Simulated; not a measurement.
# TiB: stress in a strained cell

Aim: deform TiB (equal xy, yz and zx engineering shear strains of +2 %) and compute stress, forces and field gradients with LAPW, PAW and all-electron datasets made for the crystal.

Program: an electronic-structure code. Level of theory: DFT LDA, scalar-relativistic. These are calculated values, not measurements.

## 1. The structure to begin with

The structure is cubic, space group F-43m (No. 216). The conventional cell has a = 4.202 Å, b = 4.202 Å, c = 4.202 Å, α = 90.00°, β = 90.00°, γ = 90.00°. Ti (site symmetry -43m) has 4 B at 1.82 Å as nearest neighbours. Around B (site symmetry -43m) lie 4 Ti at 1.82 Å.

Structure file:

```cif
data_structure
_symmetry_space_group_name_H-M 'F-43m'
_symmetry_Int_Tables_number 216
_cell_length_a 4.2020
_cell_length_b 4.2020
_cell_length_c 4.2020
_cell_angle_alpha 90.000
_cell_angle_beta 90.000
_cell_angle_gamma 90.000
_cell_volume 74.19
loop_
_atom_site_label
_atom_site_type_symbol
_atom_site_symmetry_multiplicity
_atom_site_Wyckoff_symbol
_atom_site_fract_x
_atom_site_fract_y
_atom_site_fract_z
_atom_site_occupancy
Ti1 Ti 4 c 0.25000 0.25000 0.25000 1
B1 B 4 a 0.00000 0.00000 0.00000 1
```

The file gives the conventional cell by its symmetry; the runs use the cell typed in the input.

Atoms are numbered in the order of the input: Ti1, B2.

## 2. The deformed structure

Space group F-43m before, R3m after.

## 3. LAPW, all electrons

Input file input.yaml:

```yaml
crystal:
  lattice:
    - [0.04202, 2.12201, 2.12201]
    - [2.12201, 0.04202, 2.12201]
    - [2.12201, 2.12201, 0.04202]
  atoms:
    - { symbol: Ti, position: [0.75, 0.75, 0.75] }
    - { symbol: B, position: [0.0, 0.0, 0.0] }
kpoints:
  mp_grid: { grid: [13, 13, 13] }
  band_path:
    path:
      - [0.0, 0.0, 0.0]
      - [-0.5, -0.5, -0.5]
      - [-0.5, -0.2451701269, -0.7548298731]
      - [-0.2451701269, 0.2451701269, -0.5]
      - [0.0, 0.0, -0.5]
      - [0.0, 0.0, 0.0]
      - [0.0, 0.3725850634, -0.3725850634]
      - [-0.3725850634, 0.0, -0.6274149366]
      - [-0.5, 0.0, -0.5]
    npoints: 5
scf:
  occupations: { method: fermi_dirac, width: 0.05 }
hamiltonian:
  xc: lda
  pseudopotentials: { kind: all_electron, lapw: { basis_error: 0.00025 } }
output:
  forces: true
  stress: true
  eigenvalues: true
```

On the command line:

```sh
$ dft run input.yaml --threads 1 --pin off --max-ram 3072MiB --backend cpu --events-out ev --progress --plain --runs-dir out
```

What it wrote, shortened:

```text
LAPW: plane waves up to 11.252 Å⁻¹, error target 2.5e-4 eV per atom; small_component_spin mean_spin; B in spheres of 0.771 Å, 5 of its electrons in bands, Dirac shells []; Ti in spheres of 1.036 Å, 20 of its electrons in bands, Dirac shells []
[...]
Pseudopotentials: kind: all_electron
Pseudopotential: Ti, LAPW, valence charge 20, Koelling and Harmon's equation, gaussian nucleus
Pseudopotential: B, LAPW, valence charge 5, Koelling and Harmon's equation, gaussian nucleus
Functional definition: SPW92
[...]
Crystal: 2 atoms, lattice volume = 18.543 Å³
Basis set: ecut = 482.35105221031705 eV, 435 PW (Γ), exchange–correlation at level 2
Bands: 17, of which v1, the nominal top of the filled ones, is band 13 counted from 1 (12 counted from 0)
Symmetry: 6 space group operations
Space group: R3m (ITA 160), of the structure as read, at distance tolerance 2.6e-5 Å
k-points: 231 of 2197 (time reversal used)
[...]
SCF iter   1: F=—  HF=-23851.653571 eV  |F-HF|=—  |Δ(HF+E_count)|=         —  Δρ=1.39e-1  dr2=4.15e0  ethr=1.66e-2  ⟨swp⟩=2.0  Hψ=26324  notcnv=0
[...]
the basis was enlarged: its passes take 443.8 KiB over the memory plan, 1 of 1 planned eigensolver slots
[...]
SCF iter   7: F=-23850.143933 eV  HF=-23850.143933 eV  |F-HF|=1.02e-7  |Δ(HF+E_count)|=   3.14e-7  Δρ=2.27e-5  dr2=9.67e-8  ethr=5.58e-9  ⟨swp⟩=2.0  Hψ=11023  notcnv=0
[...]
NSCF: frozen V_eff on 41 k-points
SCF converged after 7 iterations
Free energy (F): -23850.143933 eV
[...]
E sigma→0 (E₀):  -23850.140176 eV
Entropy (-TS):   -0.007513 eV (-3.757 meV/atom)
Fermi energy:    15.490630 eV
[...]
--- Forces (eV/Å), atoms counted from 1 ---
  atom   1  Ti     0.61018110     0.61018110     0.61018110
  atom   2  B     -0.61027611    -0.61027611    -0.61027611
[...]
--- Stress (GPa, compression-positive) ---
      105.919477      -5.386759      -5.386759
       -5.386759     105.919477      -5.386759
       -5.386759      -5.386759     105.919477
  P = ⅓ Tr σ = 105.9195 GPa (1059.195 kbar)
--- Band table (eV; the first three rows and the last of 231) ---
  k-point 0: bands = ["-511.0040", "-419.4835", "-419.4721", "-419.4721", "-153.3459", "-38.7269", "-15.1656", "-15.1544", "-15.1544", "6.7477", "13.3952", "13.6576", "13.6576", "18.7519", "18.7519", "27.8473", "28.1769"]
[...]
```

Run time: 70 s. Hardware: 1 thread of Arm Neoverse V2, shared host; peak memory 0.57 GiB.

Read from it: pressure 105.92 GPa; no gap; largest force 1.057 eV/Å.

## 4. PAW on the default files

Input file input.yaml:

```yaml
crystal:
  lattice:
    - [0.04202, 2.12201, 2.12201]
    - [2.12201, 0.04202, 2.12201]
    - [2.12201, 2.12201, 0.04202]
  atoms:
    - { symbol: Ti, position: [0.75, 0.75, 0.75] }
    - { symbol: B, position: [0.0, 0.0, 0.0] }
kpoints:
  mp_grid: { grid: [13, 13, 13] }
scf:
  occupations: { method: fermi_dirac, width: 0.05 }
hamiltonian:
  xc: lda
  pseudopotentials: { kind: paw }
output:
  forces: true
  stress: true
  eigenvalues: true
  efg: { contact_densities: true }
```

On the command line:

```sh
$ dft run input.yaml --threads 1 --pin off --max-ram 3072MiB --backend cpu --events-out ev --progress --plain --runs-dir out
```

What it wrote, shortened:

```text
[...]
Pseudopotentials: kind: paw
Pseudopotential: Ti, paw, valence charge 12, recommended cutoff 420 eV (normal)
Pseudopotential: B, paw, valence charge 3, recommended cutoff 420 eV (normal)
Functional definition: SPW92
[...]
Crystal: 2 atoms, lattice volume = 18.543 Å³
Basis set: ecut = 420 eV, 339 PW (Γ)
Bands: 12, of which v1, the nominal top of the filled ones, is band 8 counted from 1 (7 counted from 0)
Symmetry: 6 space group operations
Space group: R3m (ITA 160), of the structure as read, at distance tolerance 2.6e-5 Å
k-points: 231 of 2197 (time reversal used)
[...]
SCF iter   1: F=—  HF=-2596.081916 eV  |F-HF|=—  |Δ(HF+E_count)|=         —  Δρ=1.10e-2  dr2=2.16e-2  ethr=1.77e-3  ⟨swp⟩=4.7  Hψ=13657  notcnv=0
[...]
Fermi energy:    14.963134 eV
[...]
--- Forces (eV/Å), atoms counted from 1 ---
  atom   1  Ti     0.60787602     0.60787602     0.60787602
  atom   2  B     -0.60787830    -0.60787830    -0.60787830
[...]
--- Stress (GPa, compression-positive) ---
      105.647469      -5.364399      -5.364399
       -5.364399     105.647469      -5.364399
       -5.364399      -5.364399     105.647469
  P = ⅓ Tr σ = 105.6475 GPa (1056.475 kbar)
--- PAW observables at the nuclei: V_zz in 10²¹ V/m², potentials from the cell's mean, atoms counted from 1 ---
  atom   1  Ti V_zz =    +0.401437   η = 0.0000   by run symmetry: allowed
            electrostatic potential = -2535.775112 V   contact ρ = 56427.515786 e/Å³
  atom   2  B  V_zz =    -0.079238   η = 0.0000   by run symmetry: allowed
            electrostatic potential = -335.157379 V   contact ρ = 480.853208 e/Å³
--- Band table (eV; the first three rows and the last of 231) ---
  k-point 0: bands = ["-39.2659", "-15.6995", "-15.6884", "-15.6884", "6.2217", "12.8696", "13.1316", "13.1316", "18.2232", "18.2232", "27.3163", "27.6483"]
[...]
```

Run time: 5.8 s. Hardware: 1 thread of Arm Neoverse V2, shared host; peak memory 0.37 GiB.

This run gives: pressure 105.65 GPa; no gap; largest force 1.053 eV/Å; Vzz Ti1 0.40 (η = 0.00), B2 -0.08 (η = 0.00) (10²¹ V/m²).

## 5. All-electron PAW on datasets made for the crystal

input.yaml, as its differences from that of step 4:

```diff
@@ -14,3 +14,3 @@
   xc: lda
-  pseudopotentials: { kind: paw }
+  pseudopotentials: { kind: all_electron, datasets: crystal }
 output:
```

On the command line:

```sh
$ dft run input.yaml --threads 1 --pin off --max-ram 3072MiB --backend cpu --events-out ev --progress --plain --runs-dir out
```

What it wrote, shortened:

```text
[...]
Pseudopotentials: kind: all_electron
Pseudopotential: Ti, paw, valence charge 12, recommended cutoff 440 eV (normal), Koelling and Harmon's equation, gaussian nucleus
Pseudopotential: B, paw, valence charge 5, recommended cutoff 440 eV (normal), Koelling and Harmon's equation, gaussian nucleus
Functional definition: SPW92
[...]
Crystal: 2 atoms, lattice volume = 18.543 Å³
Basis set: ecut = 440 eV, 387 PW (Γ)
Bands: 12, of which v1, the nominal top of the filled ones, is band 8 counted from 1 (7 counted from 0)
Symmetry: 6 space group operations
Space group: R3m (ITA 160), of the structure as read, at distance tolerance 2.6e-5 Å
k-points: 231 of 2197 (time reversal used)
[...]
SCF iter   1: F=—  HF=-23851.615998 eV  |F-HF|=—  |Δ(HF+E_count)|=         —  Δρ=1.59e-1  dr2=5.24e0  ethr=3.44e-2  ⟨swp⟩=2.0  Hψ=14548  notcnv=0
[...]
  atom   1  Ti     0.61012242     0.61012242     0.61012242
  atom   2  B     -0.61015144    -0.61015144    -0.61015144
[...]
--- Stress (GPa, compression-positive) ---
      105.923235      -5.385761      -5.385761
       -5.385761     105.923235      -5.385761
       -5.385761      -5.385761     105.923235
  P = ⅓ Tr σ = 105.9232 GPa (1059.232 kbar)
  It holds what live shells' own plane waves past their cutoff add
--- PAW observables at the nuclei: V_zz in 10²¹ V/m², potentials from the cell's mean, atoms counted from 1 ---
  atom   1  Ti V_zz =    +0.436951   η = 0.0000   by run symmetry: allowed
            electrostatic potential = -2532.704030 V   contact ρ = 56473.869539 e/Å³
  atom   2  B  V_zz =    -0.083462   η = 0.0000   by run symmetry: allowed
            electrostatic potential = -332.861477 V   contact ρ = 480.892132 e/Å³
--- Band table (eV; the first three rows and the last of 231) ---
  k-point 0: bands = ["-38.7270", "-15.1656", "-15.1545", "-15.1545", "6.7478", "13.3952", "13.6577", "13.6577", "18.7518", "18.7518"]
[...]
```

Wall time 27 s (1 thread of Arm Neoverse V2, shared host); peak memory 0.68 GiB.

This run gives: pressure 105.92 GPa; no gap; largest force 1.057 eV/Å; Vzz Ti1 0.44 (η = 0.00), B2 -0.08 (η = 0.00) (10²¹ V/m²).

## 6. Stress and forces compared

Stress (GPa, compression positive):

| method | xx | yy | zz | yz | xz | xy |
| --- | --- | --- | --- | --- | --- | --- |
| LAPW | 105.92 | 105.92 | 105.92 | -5.39 | -5.39 | -5.39 |
| PAW | 105.65 | 105.65 | 105.65 | -5.36 | -5.36 | -5.36 |
| crystal datasets | 105.92 | 105.92 | 105.92 | -5.39 | -5.39 | -5.39 |

Forces (eV/Å):

| atom | LAPW x | LAPW y | LAPW z | PAW x | PAW y | PAW z | crystal datasets x | crystal datasets y | crystal datasets z |
| --- | --- | --- | --- | --- | --- | --- | --- | --- | --- |
| Ti1 | 0.610 | 0.610 | 0.610 | 0.608 | 0.608 | 0.608 | 0.610 | 0.610 | 0.610 |
| B2 | -0.610 | -0.610 | -0.610 | -0.608 | -0.608 | -0.608 | -0.610 | -0.610 | -0.610 |

| method | pressure (GPa) | largest force (eV/Å) | Vzz Ti1 (10²¹ V/m²) | Vzz B2 (10²¹ V/m²) | SCF cycles, all passes |
| --- | --- | --- | --- | --- | --- |
| LAPW | 105.92 | 1.057 | – | – | 7 |
| PAW | 105.65 | 1.053 | 0.40 | -0.08 | 6 |
| crystal datasets | 105.92 | 1.057 | 0.44 | -0.08 | 8 |

## 7. Outcome

| quantity | value |
| --- | --- |
| pressure | LAPW 105.92, PAW 105.65, crystal datasets 105.92 GPa |
| largest shear or deviatoric stress (LAPW) | 5.39 GPa |

In words: No run of the undeformed cell stands beside it, so the pressure holds what the given cell had before the change. Crystal datasets: stress within 0.01 GPa of LAPW, forces within 1 meV/Å.
